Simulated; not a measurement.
# BePd: a sublattice displacement scan

The task, for BePd: map the energy as every Pd atom is pushed off its site.

Method: DFT PBEsol, scalar-relativistic, plane waves, PAW.

## (1) The system as given

Symmetry: Pm-3m, No. 221, cubic system. Conventional cell: a = 2.813 Å, b = 2.813 Å, c = 2.813 Å, α = 90.00°, β = 90.00°, γ = 90.00°. Around Be (site symmetry m-3m) lie 8 Pd at 2.44 Å. Pd (site symmetry m-3m) has 8 Be at 2.44 Å as nearest neighbours.

As a file:

```
Be Pd
1.0
     2.81300    0.00000    0.00000
     0.00000    2.81300    0.00000
     0.00000    0.00000    2.81300
Be Pd
1 1
Direct
  0.00000 0.00000 0.00000
  0.50000 0.50000 0.50000
```

The cell is taken as given, not relaxed at this level.

## (2) Zero of energy

The reference gives a free energy of -6998.2474 eV, pressure -2.97 GPa, largest force 0.000 eV/Å and gap on the mesh none (metal). It was computed beforehand with the settings of the runs below.

## (3) The scan: a sublattice displacement scan

Every Pd atom is moved by x along the Cartesian unit vector (0.707, 0.707, 0.000); the cell and all other atoms stay fixed. Forces below are components along that vector, summed over the moved atoms.

## (4) x = -0.300 Å

input.yaml

```yaml
crystal:
  lattice:
    - [2.813, 0.0, 0.0]
    - [0.0, 2.813, 0.0]
    - [0.0, 0.0, 2.813]
  atoms:
    - { symbol: Be, position: [0.0, 0.0, 0.0] }
    - { symbol: Pd, position: [0.4245886831, 0.4245886831, 0.5] }
basis:
  ecutwfc: 420
kpoints:
  mp_grid: { grid: [16, 16, 16] }
hamiltonian:
  xc: pbesol
scf:
  occupations: { method: gaussian, width: 0.15 }
output:
  forces: true
  stress: true
  eigenvalues: true
```

Output, cut to the lines that bear on the results:

```text
Warning: RAYON_NUM_THREADS=1 ignored (pool sized by the plan → 1); use --threads N
[...]
Pseudopotentials: kind: paw
Pseudopotential: Be, paw, valence charge 2, recommended cutoff 420 eV (normal), Be.paw
Pseudopotential: Pd, paw, valence charge 18, recommended cutoff 420 eV (normal), Pd.paw
Functional definition: PBEsol
[...]
Crystal: 2 atoms, lattice volume = 22.259 Å³
Basis set: ecut = 420 eV, 461 PW (Γ), exchange–correlation on 40×40×40 points (8 copies of the dense FFT grid, shifted against one another)
Bands: 14, of which v1, the nominal top of the filled ones, is band 10 counted from 1 (9 counted from 0)
Symmetry: 4 space group operations
Space group: Amm2 (ITA 38), of the structure as read, at distance tolerance 2.8e-5 Å
k-points: 657 of 4096 (time reversal used)
[...]
SCF iter   1: F=—  HF=-6998.049850 eV  |F-HF|=—  |Δ(HF+E_count)|=         —  Δρ=8.81e-3  dr2=1.69e-2  ethr=1.77e-3  ⟨swp⟩=5.0  Hψ=52344  notcnv=0
[...]
SCF iter   6: F=-6998.045766 eV  HF=-6998.045766 eV  |F-HF|=1.60e-10  |Δ(HF+E_count)|=   1.82e-8  Δρ=4.32e-6  dr2=2.09e-9  ethr=4.34e-10  ⟨swp⟩=2.3  Hψ=32926  notcnv=0
[...]
SCF converged after 6 iterations
Free energy (F): -6998.045766 eV
[...]
E sigma→0 (E₀):  -6998.041438 eV
Entropy (-TS):   -0.008656 eV (-4.328 meV/atom)
Fermi energy:    16.812546 eV
[...]
--- Forces (eV/Å), atoms counted from 1 ---
  atom   1  Be    -1.02809788    -1.02809788     0.00000000
  atom   2  Pd     1.02803621     1.02803621     0.00000000
[...]
--- Stress (GPa, compression-positive) ---
        0.971535       4.870680       0.000000
        4.870680       0.971535       0.000000
        0.000000       0.000000       4.535365
  P = ⅓ Tr σ = 2.1595 GPa (21.595 kbar)
--- Band table (eV; the first three rows and the last of 657) ---
  k-point 0: bands = ["-68.5976", "-34.2803", "-34.2738", "-34.2304", "7.1356", "11.0577", "11.0663", "14.2608", "14.3835", "14.4414", "22.2444", "22.5562", "22.6012", "30.4025"]
[...]
```

It took 8 s on 1 thread of an x86-64 CPU, shared host; peak memory 0.56 GiB.

## (5) At x = 0.225 Å

Edit input.yaml of step 4 so:

```diff
@@ -7,3 +7,3 @@
     - { symbol: Be, position: [0.0, 0.0, 0.0] }
-    - { symbol: Pd, position: [0.4245886831, 0.4245886831, 0.5] }
+    - { symbol: Pd, position: [0.5565584877, 0.5565584877, 0.5] }
 basis:
```

Output, cut to the lines that bear on the results:

```text
Warning: RAYON_NUM_THREADS=1 ignored (pool sized by the plan → 1); use --threads N
[...]
Pseudopotentials: kind: paw
Pseudopotential: Be, paw, valence charge 2, recommended cutoff 420 eV (normal), Be.paw
Pseudopotential: Pd, paw, valence charge 18, recommended cutoff 420 eV (normal), Pd.paw
Functional definition: PBEsol
[...]
Crystal: 2 atoms, lattice volume = 22.259 Å³
Basis set: ecut = 420 eV, 461 PW (Γ), exchange–correlation on 40×40×40 points (8 copies of the dense FFT grid, shifted against one another)
Bands: 14, of which v1, the nominal top of the filled ones, is band 10 counted from 1 (9 counted from 0)
Symmetry: 4 space group operations
Space group: Amm2 (ITA 38), of the structure as read, at distance tolerance 2.8e-5 Å
k-points: 657 of 4096 (time reversal used)
[...]
SCF iter   1: F=—  HF=-6998.142206 eV  |F-HF|=—  |Δ(HF+E_count)|=         —  Δρ=8.79e-3  dr2=1.71e-2  ethr=1.77e-3  ⟨swp⟩=5.0  Hψ=52297  notcnv=0
[...]
SCF iter   6: F=-6998.138062 eV  HF=-6998.138062 eV  |F-HF|=1.04e-9  |Δ(HF+E_count)|=   2.76e-8  Δρ=3.89e-6  dr2=2.46e-9  ethr=4.68e-10  ⟨swp⟩=2.4  Hψ=32057  notcnv=0
[...]
SCF converged after 6 iterations
Free energy (F): -6998.138062 eV
[...]
E sigma→0 (E₀):  -6998.133595 eV
Entropy (-TS):   -0.008934 eV (-4.467 meV/atom)
Fermi energy:    16.811056 eV
[...]
--- Forces (eV/Å), atoms counted from 1 ---
  atom   1  Be     0.72044163     0.72044163     0.00000000
  atom   2  Pd    -0.72035910    -0.72035910     0.00000000
[...]
--- Stress (GPa, compression-positive) ---
       -0.725536       2.813393       0.000000
        2.813393      -0.725536       0.000000
        0.000000       0.000000       1.078876
  P = ⅓ Tr σ = -0.1241 GPa (-1.241 kbar)
--- Band table (eV; the first three rows and the last of 657) ---
  k-point 0: bands = ["-68.5734", "-34.2458", "-34.2415", "-34.2172", "7.1249", "11.1176", "11.1256", "14.3572", "14.4222", "14.4586", "22.2119", "22.3905", "22.4169", "30.6784"]
[...]
```

Wall time 8.2 s (1 thread of an x86-64 CPU, shared host); peak memory 0.57 GiB.

## (6) Point x = -0.150 Å

Edit input.yaml of step 5 so:

```diff
@@ -7,3 +7,3 @@
     - { symbol: Be, position: [0.0, 0.0, 0.0] }
-    - { symbol: Pd, position: [0.5565584877, 0.5565584877, 0.5] }
+    - { symbol: Pd, position: [0.4622943416, 0.4622943416, 0.5] }
 basis:
```

Output, cut to the lines that bear on the results:

```text
Warning: RAYON_NUM_THREADS=1 ignored (pool sized by the plan → 1); use --threads N
[...]
Pseudopotentials: kind: paw
Pseudopotential: Be, paw, valence charge 2, recommended cutoff 420 eV (normal), Be.paw
Pseudopotential: Pd, paw, valence charge 18, recommended cutoff 420 eV (normal), Pd.paw
Functional definition: PBEsol
[...]
Crystal: 2 atoms, lattice volume = 22.259 Å³
Basis set: ecut = 420 eV, 461 PW (Γ), exchange–correlation on 40×40×40 points (8 copies of the dense FFT grid, shifted against one another)
Bands: 14, of which v1, the nominal top of the filled ones, is band 10 counted from 1 (9 counted from 0)
Symmetry: 4 space group operations
Space group: Amm2 (ITA 38), of the structure as read, at distance tolerance 2.8e-5 Å
k-points: 657 of 4096 (time reversal used)
[...]
SCF iter   1: F=—  HF=-6998.204378 eV  |F-HF|=—  |Δ(HF+E_count)|=         —  Δρ=8.85e-3  dr2=1.75e-2  ethr=1.77e-3  ⟨swp⟩=5.0  Hψ=52211  notcnv=0
[...]
SCF iter   6: F=-6998.200110 eV  HF=-6998.200110 eV  |F-HF|=1.35e-10  |Δ(HF+E_count)|=   2.60e-8  Δρ=2.08e-6  dr2=3.62e-10  ethr=3.70e-10  ⟨swp⟩=2.2  Hψ=32140  notcnv=0
[...]
SCF converged after 6 iterations
Free energy (F): -6998.200110 eV
[...]
E sigma→0 (E₀):  -6998.195512 eV
Entropy (-TS):   -0.009196 eV (-4.598 meV/atom)
Fermi energy:    16.811115 eV
[...]
--- Forces (eV/Å), atoms counted from 1 ---
  atom   1  Be    -0.45565979    -0.45565979     0.00000000
  atom   2  Pd     0.45568086     0.45568086     0.00000000
[...]
--- Stress (GPa, compression-positive) ---
       -1.966109       1.274879       0.000000
        1.274879      -1.966109       0.000000
        0.000000       0.000000      -1.227261
  P = ⅓ Tr σ = -1.7198 GPa (-17.198 kbar)
--- Band table (eV; the first three rows and the last of 657) ---
  k-point 0: bands = ["-68.5555", "-34.2203", "-34.2182", "-34.2075", "7.1173", "11.1624", "11.1670", "14.4255", "14.4529", "14.4704", "22.1904", "22.2709", "22.2829", "30.8847"]
[...]
```

It took 8 s on 1 thread of an x86-64 CPU, shared host; peak memory 0.57 GiB.

## (7) All points together

All points in order; energies are free energies above the reference cell:

```csv
x (Å),ΔE (meV/cell),force on the moved atoms (eV/Å),pressure (GPa)
-0.300,201.6,1.454,2.2
-0.150,47.3,0.644,-1.7
0.000,0.0,0.000,-3.0
0.225,109.3,-1.019,-0.1
```

## (8) What came out

```
                                                        quantity       value
force constant along x, from the points at -0.150, 0 and 0.225 Å  4.39 eV/Å²
```

What this shows: The restoring force grows by 4.39 eV/Å per Å near the site. The step of 0.23 Å is wide, so anharmonic terms mix in. The undisturbed cell stays the lowest of the sampled points.
